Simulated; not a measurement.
**CH₆OSi₂: one molecule under many settings**

How do the results and run time of CH₆OSi₂ respond when the settings are drawn wide?

Program: an electronic-structure code, Gaussian basis. Level of theory: the settings change from run to run. These are calculated values, not measurements.

## (1) The molecule

The structure was relaxed beforehand with PBE0-D4 in a triple-zeta def2 set.

10 atoms, charge 0, spin multiplicity 1.

Atoms are counted from 1 here; the program's logs count them from 0.

Bond lengths: C1–Si2 1.858 Å, C1–H5 1.091 Å, C1–H6 1.097 Å, C1–H7 1.092 Å, Si2–O3 1.596 Å, Si2–H8 1.487 Å, O3–Si4 1.674 Å, Si4–H9 1.500 Å, Si4–H10 1.504 Å. Angles: Si2–C1–H5 111.4°, Si2–C1–H6 108.5°, Si2–C1–H7 111.0°, H5–C1–H6 108.2°, H5–C1–H7 109.0°, H6–C1–H7 108.7°, C1–Si2–O3 114.3°, C1–Si2–H8 114.6°, O3–Si2–H8 111.5°, Si2–O3–Si4 160.1°, O3–Si4–H9 104.4°, O3–Si4–H10 105.5°, H9–Si4–H10 105.4°.

## (2) CAM-B3LYP/def2-mTZVPP

Set apart from the defaults: charge -1, multiplicity 2, coordinates scaled by 1.05, a point charge of 1.00 e beside it, D3(BJ) with three-body dispersion, high accuracy, the search for lower states set to light.

The input, in.yaml:

```yaml
crystal:
  periodic: [false, false, false]
  atoms:
    - {symbol: C, position_ang: [-1.179262, -0.004215, -1.433697]}
    - {symbol: Si, position_ang: [-0.201115, -1.179296, -0.222521]}
    - {symbol: O, position_ang: [0.667257, -0.376922, 0.965663]}
    - {symbol: Si, position_ang: [1.384470, 0.938504, 1.884961]}
    - {symbol: H, position_ang: [-0.470246, 0.686275, -2.010711]}
    - {symbol: H, position_ang: [-1.891242, 0.652206, -0.809524]}
    - {symbol: H, position_ang: [-1.799536, -0.611178, -2.182659]}
    - {symbol: H, position_ang: [-1.049005, -2.346224, 0.376098]}
    - {symbol: H, position_ang: [2.608548, 0.278061, 2.623739]}
    - {symbol: H, position_ang: [2.017070, 1.909132, 0.811695]}
basis:
  gaussian: {orbitals: def2-mTZVPP, point_charges: [{charge: 1.00, position_ang: [6.541, 0.982, 0.035]}]}
total_charge: -1
magnetization: {spin_polarized: true, initial_magnetization: 1}
hamiltonian: {xc: {name: CAM-B3LYP}, dispersion: d3bjatm}
accuracy: high
scf: {lower_state_search: light}
output: {forces: true}
```

Command:

```bash
> dft run in.yaml --threads 2 --pin off --events-out ev --progress --plain --max-ram 4352MiB
```

The log of the run:

```text
Functional definition: CAM-B3LYP
  name "CAM-B3LYP"
  cite "Yanai, Tew & Handy, Chem. Phys. Lett. 393, 51 (2004) doi:10.1016/j.cplett.2004.06.011"
  cite "Iikura, Tsuneda, Yanai & Hirao, J. Chem. Phys. 115, 3540 (2001) doi:10.1063/1.1383587"
  cite "Becke, Phys. Rev. A 38, 3098 (1988) doi:10.1103/PhysRevA.38.3098"
  cite "Lee, Yang & Parr, Phys. Rev. B 37, 785 (1988) doi:10.1103/PhysRevB.37.785"
  cite "Vosko, Wilk & Nusair, Can. J. Phys. 58, 1200 (1980) doi:10.1139/p80-159"
  parameter alpha = 0.19
  parameter beta = 0.46
  parameter omega = 0.33/bohr
  parameter ac = 0.81
  # Exact exchange under (alpha + beta erf(omega r))/r, Becke's under what is left of 1/r.
  exchange = (1 - alpha - beta)*b88_x + beta*b88_x_sr(omega) + alpha*exact_x + beta*exact_x_lr(omega)
  correlation = (1 - ac)*vwn5_c + ac*lyp_c
2631 factors; integrals over basis functions are off by at most 1.5e-8 eV
540 factors; integrals over basis functions are off by at most 2.3e-9 eV
mean field evaluation 1: about -18937.7018 eV, gradient 2.3e1 eV
mean field evaluation 2: about -18937.0991 eV, gradient 2.9e1 eV
mean field evaluation 4: about -18940.0440 eV, gradient 1.5e0 eV
mean field evaluation 8: about -18940.1894 eV, gradient 1.6e-1 eV
mean field evaluation 16: about -18940.1900 eV, gradient 2.2e-3 eV
mean field evaluation 32: about -18940.1900 eV, gradient 1.3e-7 eV
mean field -18940.18995323 eV, -696.0391426593 hartree, gradient 2.8e-8 eV, S^2 0.754682; 0 other end points of the search recorded, 0 dependent functions left out
the calculation of the forces begins
reference -18940.18997570 eV, -696.0391434852 hartree; 25, 24 occupied and 102, 103 virtual orbitals, 2631 factors
Total energy: -18940.37474222 eV, -696.0459335296 hartree
Atom 0 at    -1.179262    -0.004215    -1.433697 Å, force    -0.713040     0.516803     0.149222 eV/Å
Atom 1 at    -0.201115    -1.179296    -0.222521 Å, force     1.204191     0.519246     0.727181 eV/Å
Atom 2 at     0.667257    -0.376922     0.965663 Å, force    -0.618128    -0.754525    -1.319904 eV/Å
Atom 3 at     1.384470     0.938504     1.884961 Å, force    -0.866749     0.465756     0.528602 eV/Å
Atom 4 at    -0.470246     0.686275    -2.010711 Å, force    -0.971801    -1.024388     0.874493 eV/Å
Atom 5 at    -1.891242     0.652206    -0.809524 Å, force     0.954717    -0.835330    -1.053393 eV/Å
Atom 6 at    -1.799536    -0.611178    -2.182659 Å, force     0.870541     0.841571     1.044608 eV/Å
Atom 7 at    -1.049005    -2.346224     0.376098 Å, force     0.229026     1.069866    -0.258863 eV/Å
Atom 8 at     2.608548     0.278061     2.623739 Å, force    -0.011318     0.112925    -0.986011 eV/Å
Atom 9 at     2.017070     1.909132     0.811695 Å, force     0.380144    -0.879785     0.154595 eV/Å
Dipole moment:    -1.002280    -0.595873    -1.070632 e Å
```

Wall time 13 s (2 threads of Intel Xeon 6975P-C, shared host); peak memory 0.89 GiB.

Largest force 1.661 eV/Å, ⟨S²⟩ 0.755.

## (3) B2PLYP/ANO-RCC-VTZP

Options: the search for lower states set to full.

The input, in.yaml:

```yaml
crystal:
  periodic: [false, false, false]
  atoms:
    - {symbol: C, position_ang: [-1.123107, -0.004014, -1.365426]}
    - {symbol: Si, position_ang: [-0.191538, -1.123139, -0.211925]}
    - {symbol: O, position_ang: [0.635483, -0.358973, 0.919679]}
    - {symbol: Si, position_ang: [1.318543, 0.893813, 1.795201]}
    - {symbol: H, position_ang: [-0.447853, 0.653596, -1.914963]}
    - {symbol: H, position_ang: [-1.801183, 0.621149, -0.770975]}
    - {symbol: H, position_ang: [-1.713844, -0.582074, -2.078723]}
    - {symbol: H, position_ang: [-0.999052, -2.234499, 0.358188]}
    - {symbol: H, position_ang: [2.484331, 0.264820, 2.498799]}
    - {symbol: H, position_ang: [1.921019, 1.818221, 0.773042]}
basis:
  gaussian: {orbitals: ANO-RCC-VTZP}
hamiltonian: {xc: {name: B2PLYP}}
scf: {lower_state_search: full}
```

The command is unchanged.

The log of the run:

```text
Functional definition: B2PLYP
  name "B2PLYP"
  cite "Grimme, J. Chem. Phys. 124, 034108 (2006) doi:10.1063/1.2148954"
  cite "Becke, Phys. Rev. A 38, 3098 (1988) doi:10.1103/PhysRevA.38.3098"
  cite "Lee, Yang & Parr, Phys. Rev. B 37, 785 (1988) doi:10.1103/PhysRevB.37.785"
  parameter a = 0.53
  parameter c = 0.27
  exchange = (1 - a)*b88_x + a*exact_x
  correlation = (1 - c)*lyp_c + c*(mp2_os + mp2_ss)
1221 factors; integrals over basis functions are off by at most 9.5e-4 eV
mean field evaluation 1: about -18950.3589 eV, gradient 6.0e1 eV
mean field evaluation 2: about -18950.6307 eV, gradient 6.0e1 eV
mean field evaluation 4: about -18956.7431 eV, gradient 1.9e1 eV
mean field evaluation 8: about -18958.1460 eV, gradient 1.1e0 eV
mean field evaluation 16: about -18958.1719 eV, gradient 8.1e-4 eV
mean field -18958.17193212 eV, -696.6999681950 hartree, gradient 4.0e-6 eV, S^2 0.000000; 1 other end points of the search recorded, 0 dependent functions left out; unrestricted orbitals would lower it
12 core orbitals not correlated: weight in the atoms' cores, before any rotation towards them, 1.000 or more for the frozen orbitals, at most 0.000 for the correlated occupied ones
reference -18958.17214358 eV, -696.6999759660 hartree; 12, 12 occupied and 188, 188 virtual orbitals, 1221 factors
second order -23.51889821 eV of doubles, -0.00000000 eV of singles
Total energy: -18964.52224610 eV, -696.9333379292 hartree
Relativity: scalar
```

Wall time 15 s (2 threads of Intel Xeon 6975P-C, shared host); peak memory 0.57 GiB.

## (4) SPW92/def2-TZVP

Set apart from the defaults: charge +1, multiplicity 2, restricted open-shell orbitals, atoms shaken by 0.03 Å.

The input, in.yaml:

```yaml
crystal:
  periodic: [false, false, false]
  atoms:
    - {symbol: C, position_ang: [-1.111588, 0.022341, -1.419713]}
    - {symbol: Si, position_ang: [-0.235936, -1.127561, -0.228801]}
    - {symbol: O, position_ang: [0.705340, -0.375652, 0.868917]}
    - {symbol: Si, position_ang: [1.309221, 0.934523, 1.769138]}
    - {symbol: H, position_ang: [-0.464429, 0.637933, -1.885096]}
    - {symbol: H, position_ang: [-1.765293, 0.600122, -0.766187]}
    - {symbol: H, position_ang: [-1.727653, -0.552698, -2.029809]}
    - {symbol: H, position_ang: [-0.981869, -2.265174, 0.401080]}
    - {symbol: H, position_ang: [2.459043, 0.284359, 2.514437]}
    - {symbol: H, position_ang: [1.938805, 1.824034, 0.799580]}
basis:
  gaussian: {orbitals: def2-TZVP}
total_charge: 1
magnetization: {spin_polarized: false, initial_magnetization: 1}
hamiltonian: {xc: {name: SPW92}}
```

Same command.

The log of the run:

```text
Functional definition: SPW92
  name "SPW92"
  cite "Dirac, Proc. Camb. Phil. Soc. 26, 376 (1930) doi:10.1017/S0305004100016108"
  cite "Slater, Phys. Rev. 81, 385 (1951) doi:10.1103/PhysRev.81.385"
  cite "Perdew & Wang, Phys. Rev. B 45, 13244 (1992) doi:10.1103/PhysRevB.45.13244"
  exchange = slater_x
  correlation = pw_c
1099 factors; their error is unknown
mean field evaluation 1: about -18814.7831 eV, gradient 1.2e2 eV
mean field evaluation 2: about -18667.6148 eV, gradient 2.2e2 eV
mean field evaluation 4: about -18840.2730 eV, gradient 2.8e1 eV
mean field evaluation 8: about -18842.4219 eV, gradient 7.8e-1 eV
mean field evaluation 16: about -18842.4013 eV, gradient 2.8e-3 eV
mean field evaluation 32: about -18793.8930 eV, gradient 5.2e1 eV
mean field -18842.40130959 eV, -692.4454762892 hartree, gradient 3.3e-5 eV, S^2 0.750000; 1 other end points of the search recorded, 0 dependent functions left out
reference -18842.40135420 eV, -692.4454779286 hartree; 24, 23 occupied and 148, 149 virtual orbitals, 1099 factors
Total energy: -18842.40135420 eV, -692.4454779286 hartree
```

It took 2.7 s on 2 threads of Intel Xeon 6975P-C, shared host; peak memory 0.29 GiB.

## (5) PBE-QIDH/x2c-TZVPPall

The input, in.yaml:

```yaml
crystal:
  periodic: [false, false, false]
  atoms:
    - {symbol: C, position_ang: [-1.123107, -0.004014, -1.365426]}
    - {symbol: Si, position_ang: [-0.191538, -1.123139, -0.211925]}
    - {symbol: O, position_ang: [0.635483, -0.358973, 0.919679]}
    - {symbol: Si, position_ang: [1.318543, 0.893813, 1.795201]}
    - {symbol: H, position_ang: [-0.447853, 0.653596, -1.914963]}
    - {symbol: H, position_ang: [-1.801183, 0.621149, -0.770975]}
    - {symbol: H, position_ang: [-1.713844, -0.582074, -2.078723]}
    - {symbol: H, position_ang: [-0.999052, -2.234499, 0.358188]}
    - {symbol: H, position_ang: [2.484331, 0.264820, 2.498799]}
    - {symbol: H, position_ang: [1.921019, 1.818221, 0.773042]}
basis:
  gaussian: {orbitals: x2c-TZVPPall}
hamiltonian: {xc: {name: PBE-QIDH}}
output: {forces: true}
```

Same command.

The log of the run:

```text
Functional definition: PBE-QIDH
  name "PBE-QIDH"
  cite "Brémond, Sancho-García, Pérez-Jiménez & Adamo, J. Chem. Phys. 141, 031101 (2014) doi:10.1063/1.4890314"
  cite "Perdew, Burke & Ernzerhof, Phys. Rev. Lett. 77, 3865 (1996) doi:10.1103/PhysRevLett.77.3865"
  parameter a = 3^(-1/3)
  parameter c = 1/3
  exchange = (1 - a)*pbe_x + a*exact_x
  correlation = (1 - c)*pbe_c + c*(mp2_os + mp2_ss)
1324 factors; integrals over basis functions are off by at most 7.5e-4 eV
mean field evaluation 1: about -18944.5670 eV, gradient 4.9e1 eV
mean field evaluation 2: about -18944.7496 eV, gradient 5.0e1 eV
mean field evaluation 4: about -18949.5463 eV, gradient 1.2e1 eV
mean field evaluation 8: about -18950.0849 eV, gradient 1.5e0 eV
mean field evaluation 16: about -18950.0912 eV, gradient 7.1e-4 eV
mean field -18950.09116841 eV, -696.4030056058 hartree, gradient 4.0e-6 eV, S^2 0.000000; 0 other end points of the search recorded, 0 dependent functions left out; unrestricted orbitals would lower it
12 core orbitals not correlated: weight in the atoms' cores, before any rotation towards them, 1.000 or more for the frozen orbitals, at most 0.000 for the correlated occupied ones
reference -18950.09118199 eV, -696.4030061051 hartree; 12, 12 occupied and 206, 206 virtual orbitals, 1324 factors
second order -21.43505315 eV of doubles, -0.00000000 eV of singles
the calculation of the forces begins
Total energy: -18957.23619971 eV, -696.6655806631 hartree
Relativity: scalar
Atom 0 at    -1.123107    -0.004014    -1.365426 Å, force    -0.109413     0.091740     0.022347 eV/Å
Atom 1 at    -0.191538    -1.123139    -0.211925 Å, force    -0.019919    -0.225327    -0.168552 eV/Å
Atom 2 at     0.635483    -0.358973     0.919679 Å, force     0.106746     0.370436     0.312797 eV/Å
Atom 3 at     1.318543     0.893813     1.795201 Å, force     0.213637    -0.336892    -0.364872 eV/Å
Atom 4 at    -0.447853     0.653596    -1.914963 Å, force    -0.100603    -0.120433     0.097601 eV/Å
Atom 5 at    -1.801183     0.621149    -0.770975 Å, force     0.094474    -0.094612    -0.125221 eV/Å
Atom 6 at    -1.713844    -0.582074    -2.078723 Å, force     0.098019     0.093364     0.121372 eV/Å
Atom 7 at    -0.999052    -2.234499     0.358188 Å, force     0.025614     0.172501    -0.040307 eV/Å
Atom 8 at     2.484331     0.264820     2.498799 Å, force    -0.187348     0.117533    -0.032812 eV/Å
Atom 9 at     1.921019     1.818221     0.773042 Å, force    -0.121207    -0.068310     0.177647 eV/Å
Dipole moment:    -0.318920    -0.085743    -0.380909 e Å
```

It took 13 s on 2 threads of Intel Xeon 6975P-C, shared host; peak memory 0.72 GiB.

Largest force 0.541 eV/Å, dipole 2.42 D.

## (6) BHLYP/ANO-RCC-VTZP

Set apart from the defaults: atoms shaken by 0.15 Å, density fitting with cc-pVTZ-jkfit, D3(BJ) dispersion, relativity set to none.

The input, in.yaml:

```yaml
crystal:
  periodic: [false, false, false]
  atoms:
    - {symbol: C, position_ang: [-1.395344, -0.016979, -1.351907]}
    - {symbol: Si, position_ang: [-0.236230, -1.166965, -0.081945]}
    - {symbol: O, position_ang: [0.809549, -0.635007, 1.075492]}
    - {symbol: Si, position_ang: [1.178530, 0.952504, 1.981299]}
    - {symbol: H, position_ang: [-0.479688, 0.576883, -1.874410]}
    - {symbol: H, position_ang: [-1.978302, 0.766319, -0.829867]}
    - {symbol: H, position_ang: [-2.021755, -0.593554, -2.101252]}
    - {symbol: H, position_ang: [-1.115108, -2.003141, 0.247607]}
    - {symbol: H, position_ang: [2.346824, 0.000600, 2.196445]}
    - {symbol: H, position_ang: [1.905225, 1.607898, 0.728006]}
basis:
  gaussian: {orbitals: ANO-RCC-VTZP, fitting: {mean_field: cc-pVTZ-jkfit}}
hamiltonian: {xc: {name: BHLYP}, dispersion: d3bj, pseudopotentials: {relativity: none}}
```

Same command.

The log of the run:

```text
Functional definition: BHLYP
  name "BHLYP"
  cite "Becke, J. Chem. Phys. 98, 1372 (1993) doi:10.1063/1.464304"
  cite "Becke, Phys. Rev. A 38, 3098 (1988) doi:10.1103/PhysRevA.38.3098"
  cite "Lee, Yang & Parr, Phys. Rev. B 37, 785 (1988) doi:10.1103/PhysRevB.37.785"
  parameter a = 0.5
  exchange = (1 - a)*b88_x + a*exact_x
  correlation = lyp_c
580 factors; integrals over basis functions are off by at most 4.4e-1 eV
mean field evaluation 1: about -18917.9607 eV, gradient 6.2e1 eV
mean field evaluation 2: about -18896.6158 eV, gradient 1.1e2 eV
mean field evaluation 4: about -18926.2503 eV, gradient 6.5e0 eV
mean field evaluation 8: about -18926.3571 eV, gradient 8.9e-2 eV
mean field evaluation 16: about -18926.3561 eV, gradient 4.7e-5 eV
mean field -18926.35607483 eV, -695.5307570052 hartree, gradient 4.7e-5 eV, S^2 0.000000; 0 other end points of the search recorded, 0 dependent functions left out
reference -18926.35629808 eV, -695.5307652095 hartree; 24, 24 occupied and 188, 188 virtual orbitals, 580 factors
WARN: the results are in doubt because the basis set is contracted for relativity, which is off
Total energy: -18926.68242126 eV, -695.5427500154 hartree
In doubt: the basis set is contracted for relativity, which is off
```

Wall time 3.2 s (2 threads of Intel Xeon 6975P-C, shared host); peak memory 0.36 GiB.

## (7) B3LYP/cc-pVTZ

Set apart from the defaults: atoms shaken by 0.03 Å, D3(BJ) dispersion, relativity set to none.

The input, in.yaml:

```yaml
crystal:
  periodic: [false, false, false]
  atoms:
    - {symbol: C, position_ang: [-1.058837, 0.023854, -1.344673]}
    - {symbol: Si, position_ang: [-0.158444, -1.131279, -0.219654]}
    - {symbol: O, position_ang: [0.659338, -0.328159, 0.961443]}
    - {symbol: Si, position_ang: [1.303377, 0.894070, 1.839116]}
    - {symbol: H, position_ang: [-0.462930, 0.684594, -1.921735]}
    - {symbol: H, position_ang: [-1.807432, 0.629705, -0.777710]}
    - {symbol: H, position_ang: [-1.705502, -0.559427, -2.056968]}
    - {symbol: H, position_ang: [-0.985449, -2.272856, 0.367396]}
    - {symbol: H, position_ang: [2.527114, 0.219967, 2.467134]}
    - {symbol: H, position_ang: [1.893450, 1.820136, 0.741243]}
basis:
  gaussian: {orbitals: cc-pVTZ}
hamiltonian: {xc: {name: B3LYP}, dispersion: d3bj, pseudopotentials: {relativity: none}}
```

Launched as before.

The log of the run:

```text
Functional definition: B3LYP
  name "B3LYP"
  cite "Stephens, Devlin, Chabalowski & Frisch, J. Phys. Chem. 98, 11623 (1994) doi:10.1021/j100096a001"
  cite "Becke, Phys. Rev. A 38, 3098 (1988) doi:10.1103/PhysRevA.38.3098"
  cite "Lee, Yang & Parr, Phys. Rev. B 37, 785 (1988) doi:10.1103/PhysRevB.37.785"
  cite "Vosko, Wilk & Nusair, Can. J. Phys. 58, 1200 (1980) doi:10.1139/p80-159"
  parameter a0 = 0.2
  parameter ax = 0.72
  parameter ac = 0.81
  exchange = (1 - a0 - ax)*slater_x + ax*b88_x + a0*exact_x
  correlation = (1 - ac)*vwn_rpa_c + ac*lyp_c
1259 factors; their error is unknown
mean field evaluation 1: about -18927.2490 eV, gradient 7.6e1 eV
mean field evaluation 2: about -18892.2330 eV, gradient 1.4e2 eV
mean field evaluation 4: about -18933.1630 eV, gradient 3.4e1 eV
mean field evaluation 8: about -18939.2387 eV, gradient 1.1e0 eV
mean field evaluation 16: about -18939.2761 eV, gradient 2.0e-3 eV
mean field -18939.27612104 eV, -696.0055599458 hartree, gradient 2.4e-5 eV, S^2 0.000000; 0 other end points of the search recorded, 0 dependent functions left out
reference -18939.27639962 eV, -696.0055701833 hartree; 24, 24 occupied and 188, 188 virtual orbitals, 1259 factors
Total energy: -18939.67596918 eV, -696.0202540938 hartree
```

Wall time 2.6 s (2 threads of Intel Xeon 6975P-C, shared host); peak memory 0.38 GiB.

## (8) B3LYP/cc-pVDZ

This run has atoms shaken by 0.03 Å.

The input, in.yaml:

```yaml
crystal:
  periodic: [false, false, false]
  atoms:
    - {symbol: C, position_ang: [-1.123303, -0.015739, -1.370031]}
    - {symbol: Si, position_ang: [-0.205318, -1.102506, -0.229960]}
    - {symbol: O, position_ang: [0.625802, -0.402483, 0.937213]}
    - {symbol: Si, position_ang: [1.333016, 0.857334, 1.782234]}
    - {symbol: H, position_ang: [-0.416385, 0.643988, -1.861147]}
    - {symbol: H, position_ang: [-1.801981, 0.680590, -0.739843]}
    - {symbol: H, position_ang: [-1.726796, -0.528737, -2.085939]}
    - {symbol: H, position_ang: [-0.966151, -2.290738, 0.367725]}
    - {symbol: H, position_ang: [2.452560, 0.253635, 2.538655]}
    - {symbol: H, position_ang: [1.942758, 1.797310, 0.781698]}
basis:
  gaussian: {orbitals: cc-pVDZ}
hamiltonian: {xc: {name: B3LYP}}
output: {forces: true}
```

Launched as before.

The log of the run:

```text
Functional definition: B3LYP
  name "B3LYP"
  cite "Stephens, Devlin, Chabalowski & Frisch, J. Phys. Chem. 98, 11623 (1994) doi:10.1021/j100096a001"
  cite "Becke, Phys. Rev. A 38, 3098 (1988) doi:10.1103/PhysRevA.38.3098"
  cite "Lee, Yang & Parr, Phys. Rev. B 37, 785 (1988) doi:10.1103/PhysRevB.37.785"
  cite "Vosko, Wilk & Nusair, Can. J. Phys. 58, 1200 (1980) doi:10.1139/p80-159"
  parameter a0 = 0.2
  parameter ax = 0.72
  parameter ac = 0.81
  exchange = (1 - a0 - ax)*slater_x + ax*b88_x + a0*exact_x
  correlation = (1 - ac)*vwn_rpa_c + ac*lyp_c
883 factors; integrals over basis functions are off by at most 1.0e-3 eV
mean field evaluation 1: about -18926.8356 eV, gradient 6.5e1 eV
mean field evaluation 2: about -18902.2211 eV, gradient 1.2e2 eV
mean field evaluation 4: about -18931.9662 eV, gradient 2.9e1 eV
mean field evaluation 8: about -18936.7439 eV, gradient 1.3e0 eV
mean field evaluation 16: about -18936.8805 eV, gradient 4.1e-4 eV
mean field -18936.88045897 eV, -695.9175209886 hartree, gradient 8.7e-6 eV, S^2 0.000000; 0 other end points of the search recorded, 0 dependent functions left out
the calculation of the forces begins
reference -18936.88073855 eV, -695.9175312629 hartree; 24, 24 occupied and 70, 70 virtual orbitals, 883 factors
Total energy: -18936.88073855 eV, -695.9175312629 hartree
Atom 0 at    -1.123303    -0.015739    -1.370031 Å, force    -0.883827     1.970433     1.383091 eV/Å
Atom 1 at    -0.205318    -1.102506    -0.229960 Å, force    -0.642189    -2.421612    -0.384557 eV/Å
Atom 2 at     0.625802    -0.402483     0.937213 Å, force     0.513515     0.120040     0.480466 eV/Å
Atom 3 at     1.333016     0.857334     1.782234 Å, force    -0.061737     1.196458     0.811285 eV/Å
Atom 4 at    -0.416385     0.643988    -1.861147 Å, force     0.303765     0.348265    -0.463386 eV/Å
Atom 5 at    -1.801981     0.680590    -0.739843 Å, force     0.700206    -0.858749    -0.728177 eV/Å
Atom 6 at    -1.726796    -0.528737    -2.085939 Å, force    -0.593124    -0.601598    -0.775437 eV/Å
Atom 7 at    -0.966151    -2.290738     0.367725 Å, force     0.128725     0.445872    -0.305927 eV/Å
Atom 8 at     2.452560     0.253635     2.538655 Å, force     0.429290    -0.247155     0.175968 eV/Å
Atom 9 at     1.942758     1.797310     0.781698 Å, force     0.105376     0.048046    -0.193326 eV/Å
Dipole moment:    -0.347944    -0.096491    -0.509497 e Å
```

It took 1.4 s on 2 threads of Intel Xeon 6975P-C, shared host.

Largest force 2.565 eV/Å, dipole 3.00 D.

(Part 1 of 2 ends here.)
